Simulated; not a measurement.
# MnGe (P2_13): relaxation of the ions from a Python script

A script is to give a relaxation of the ions; the system is MnGe (P2_13).

All numbers are computed with an electronic-structure code through its Python package. Level of theory: DFT LDA, plane waves, PAW.

## 1. The system

The structure is cubic, space group P2_13 (No. 198). Conventional cell: a = 4.725 Å, b = 4.725 Å, c = 4.725 Å, α = 90.00°, β = 90.00°, γ = 90.00°. Mn (site symmetry 3) has 7 Ge at 2.41 to 2.65 Å as nearest neighbours. Ge (site symmetry 3) is surrounded by 7 Mn at 2.41 to 2.65 Å.

The script holds or builds the structure itself.

## 2. Script

relax.py reads:

```python
# -*- coding: utf-8 -*-
'''Geometry optimisation of MnGe from a disturbed start.'''

import json

import dft as az
from ase import Atoms
from ase.data import atomic_numbers
from ase.neighborlist import neighbor_list
import matplotlib.pyplot as plt
import numpy as np
from pymatgen.core import Structure
import spglib

vectors = np.array([
    [4.72500306, 0.0, 0.0],
    [0.0, 4.72500306, 0.0],
    [0.0, 0.0, 4.72500306],
])
crystal = (
    az.Lattice.of(vectors)
    .atom('Mn', (0.63711182, 0.13711182, 0.36288818))
    .atom('Mn', (0.13711182, 0.36288818, 0.63711182))
    .atom('Mn', (0.36288818, 0.63711182, 0.13711182))
    .atom('Mn', (0.86288818, 0.86288818, 0.86288818))
    .atom('Ge', (0.34236337, 0.84236337, 0.65763663))
    .atom('Ge', (0.84236337, 0.65763663, 0.34236337))
    .atom('Ge', (0.65763663, 0.34236337, 0.84236337))
    .atom('Ge', (0.15763663, 0.15763663, 0.15763663))
    .moments(Mn=2.8)
)
# push one atom off its site

model = (
    crystal.move(5, to=(0.84871257, 0.66398583, 0.34236337)).calculation()
    .functional(az.Functional.LDA)
    .basis(450)
    .kpoints(spacing=0.32)
    .occupations(az.OccupationsMethod.GAUSSIAN, width=0.1)
    .spin(az.SpinTreatment.COLLINEAR)
    .relax(force_tolerance=0.005)
)
res = model.run(threads=1, events_out='mnge.ndjson')
with open('mnge.ndjson') as stream:
    events = [json.loads(line) for line in stream]
steps = [e['data'] for e in events if e['event'] == 'relax_step']
data = res.report
print('step   energy (eV)     max comp. (eV/A)  SCF')
for s in steps:
    print(f'{s["step"]:4d} {s["lagrangian_ev"]:15.5f} {s["allowed_force_max_ev_ang"]:12.4f} {s["n_scf"]:5d}')

first, last = steps[0], steps[-1]
symbols = [site.symbol for site in res.lattice.sites]
print(f'energy gained {first["lagrangian_ev"] - last["lagrangian_ev"]:.4f} eV in {len(steps) - 1} steps')

fractions = [site.position_frac for site in res.lattice.sites]
numbers = [atomic_numbers[s] for s in symbols]
for tolerance in (1e-3, 1e-2, 1e-1):
    print(f'space group at {tolerance} A:', spglib.get_spacegroup((res.lattice.cell_ang, fractions, numbers), symprec=tolerance))

fig, (top, bottom) = plt.subplots(2, 1, sharex=True, figsize=(4.5, 4))
top.plot([s['lagrangian_ev'] - last['lagrangian_ev'] for s in steps], 'o-')
top.set_ylabel('E - E(final) (eV)')
bottom.semilogy([max(s['allowed_force_max_ev_ang'], 1e-6) for s in steps], 's-')
bottom.set(xlabel='step', ylabel='largest force (eV/A)')
fig.tight_layout()
fig.savefig('relax.png', dpi=100)

final = Atoms(symbols, positions=last['positions_ang'], cell=res.lattice.cell_ang, pbc=True)
i, j, d = neighbor_list('ijd', final, 4.5)
print('neighbours within 1.2 times the shortest distance of each atom (A)')
for atom in range(len(final)):
    near = [m for m in np.argsort(d) if i[m] == atom]
    shell = [m for m in near if d[m] < 1.2 * d[near[0]]]
    print(f'{symbols[atom]}{atom} ({len(shell)}):', ', '.join(f'{symbols[j[m]]} {d[m]:.3f}' for m in shell))

print('relaxed fractional positions')
for site in res.lattice.sites:
    print(f'  {site.symbol:2s}', ' '.join(f'{v % 1:8.5f}' for v in np.round(site.position_frac, 5)))

energy = data['free_energy_ev']
print('MnGe: {:.6f} eV = {:.6f} Ry = {:.6f} Ha'.format(energy, energy / 13.605693, energy / 27.211386))
print('Fermi level {:.4f} eV, {} k-points, {} symmetry operations'.format(data['fermi_energy_ev'], data['n_kpoints'], data['n_symmetry_ops']))

print(f'net moment {data["magnetization_mub"]:.3f} muB, absolute {data["absolute_magnetization_mub"]:.3f} muB')
for index, (site, m) in enumerate(zip(res.lattice.sites, data['site_moments_mub'])):
    print(f'  {index:2d} {site.symbol:2s} {m:7.3f}')

final = Structure(res.lattice.cell_ang, [s.symbol for s in res.lattice.sites], [s.position_frac for s in res.lattice.sites])
distances = np.array([n.nn_distance for shell in final.get_all_neighbors(5.0) for n in shell])
values, counts = np.unique(distances.round(2), return_counts=True)
print('distance (A)  neighbours per atom')
for value, count in list(zip(values, counts))[:14]:
    print(f'{value:10.2f} {count / len(final):10.2f}')
```

## 3. The calls as engine input

The package turns the script's settings into the engine's input:

```yaml
crystal:
  lattice:
    - [4.72500306, 0.0, 0.0]
    - [0.0, 4.72500306, 0.0]
    - [0.0, 0.0, 4.72500306]
  atoms:
    - { symbol: Mn, position: [0.63711182, 0.13711182, 0.36288818] }
    - { symbol: Mn, position: [0.13711182, 0.36288818, 0.63711182] }
    - { symbol: Mn, position: [0.36288818, 0.63711182, 0.13711182] }
    - { symbol: Mn, position: [0.86288818, 0.86288818, 0.86288818] }
    - { symbol: Ge, position: [0.34236337, 0.84236337, 0.65763663] }
    - { symbol: Ge, position: [0.84871257, 0.66398583, 0.34236337] }
    - { symbol: Ge, position: [0.65763663, 0.34236337, 0.84236337] }
    - { symbol: Ge, position: [0.15763663, 0.15763663, 0.15763663] }
basis:
  ecutwfc: 450.0
kpoints:
  mp_grid:
    kspacing: 0.32
hamiltonian:
  xc: lda
magnetization:
  spin_polarized: true
  per_species:
    Mn: 2.8
scf:
  occupations:
    method: gaussian
    width: 0.1
relax:
  f_tol: 0.005
```

## 4. Launch

On the command line:

```
python relax.py
```

The program printed:

```text
step   energy (eV)     max comp. (eV/A)  SCF
   1    -32228.95285       0.2146    15
   2    -32228.96189       0.1069    10
   3    -32228.96464       0.0019    10
   4    -32228.96464       0.0019     4
energy gained 0.0118 eV in 3 steps
space group at 0.001 A: P1 (1)
space group at 0.01 A: P2_13 (198)
space group at 0.1 A: P2_13 (198)
neighbours within 1.2 times the shortest distance of each atom (A)
Mn0 (7): Ge 2.395, Ge 2.461, Ge 2.461, Ge 2.462, Ge 2.659, Ge 2.659, Ge 2.660
Mn1 (7): Ge 2.395, Ge 2.461, Ge 2.461, Ge 2.462, Ge 2.659, Ge 2.659, Ge 2.659
Mn2 (7): Ge 2.395, Ge 2.461, Ge 2.461, Ge 2.462, Ge 2.659, Ge 2.659, Ge 2.659
Mn3 (7): Ge 2.395, Ge 2.461, Ge 2.461, Ge 2.462, Ge 2.659, Ge 2.659, Ge 2.659
Ge4 (7): Mn 2.395, Mn 2.461, Mn 2.461, Mn 2.462, Mn 2.659, Mn 2.659, Mn 2.659
Ge5 (7): Mn 2.395, Mn 2.461, Mn 2.461, Mn 2.462, Mn 2.659, Mn 2.659, Mn 2.660
Ge6 (7): Mn 2.395, Mn 2.461, Mn 2.462, Mn 2.462, Mn 2.659, Mn 2.659, Mn 2.659
Ge7 (7): Mn 2.395, Mn 2.461, Mn 2.461, Mn 2.461, Mn 2.659, Mn 2.659, Mn 2.659
relaxed fractional positions
  Mn  0.63575  0.13571  0.36506
  Mn  0.13570  0.36576  0.63496
  Mn  0.36580  0.63580  0.13499
  Mn  0.86584  0.86585  0.86500
  Ge  0.34317  0.84310  0.65765
  Ge  0.84322  0.65846  0.34233
  Ge  0.65841  0.34320  0.84237
  Ge  0.15846  0.15846  0.15762
MnGe: -32228.964636 eV = -2368.785231 Ry = -1184.392616 Ha
Fermi level 16.1381 eV, 63 k-points, 1 symmetry operations
net moment 7.078 muB, absolute 8.130 muB
   0 Mn   1.811
   1 Mn   1.811
   2 Mn   1.810
   3 Mn   1.811
   4 Ge  -0.071
   5 Ge  -0.071
   6 Ge  -0.071
   7 Ge  -0.071
distance (A)  neighbours per atom
      2.39       1.00
      2.46       3.00
      2.66       3.00
      2.90       3.00
      2.93       3.00
      3.87       3.00
      4.10       3.00
      4.32       3.00
      4.37       3.00
      4.49       3.00
      4.52       3.00
      4.73       6.00
      4.76       3.00
      4.92       2.00
```

It took 10 min on 1 thread of Arm Neoverse V1, shared host; peak memory 1.1 GiB.

Lines on the test bed's own set-up are left out of the output.

A comment line of the script is reworded here; the code is as run.

## 5. The run's own record

From the engine's report, whether the script printed it or not:

```csv
item,value
SCF cycles in all,39
k-points solved,63
plane waves,2301
bands,77
valence electrons,116
free energy (eV),-32228.96464
Fermi level (eV),16.138
```

## 6. Path of the relaxation

Step by step:

```
step  energy from step 1 (eV/cell)  largest force component (eV/Å)
   1                        0.0000                          0.2146
   2                       -0.0090                          0.1069
   3                       -0.0118                          0.0019
   4                       -0.0118                          0.0019
```

Step 1 is the start.

## 7. What came out

| quantity | value |
| --- | --- |
| free energy | -32228.9646 eV (-4028.6206 eV/atom) |
| moment, net / absolute | 7.08 / 8.13 μB per cell |
| moves of the relaxation | 2 |
| energy gained | 1.5 meV/atom |
| last largest force component | 0.0019 eV/Å |

In words: The relaxation took 2 moves; the largest shift is 0.037 Å, of atom 6 (Ge). The script had first distorted the structure, so the gain undoes that, in part or whole. Within 0.02 Å the atoms end in space group P2_13, from P1 at the start. Notes:
- An absolute Fermi energy rests on an arbitrary zero of the periodic potential and has no direct meaning.
- Energies along a relaxation are free energies. A last row that repeats the one before re-solves the same geometry more tightly.
- The structure comes from a database of computed cells and needn't be a stable or known phase.
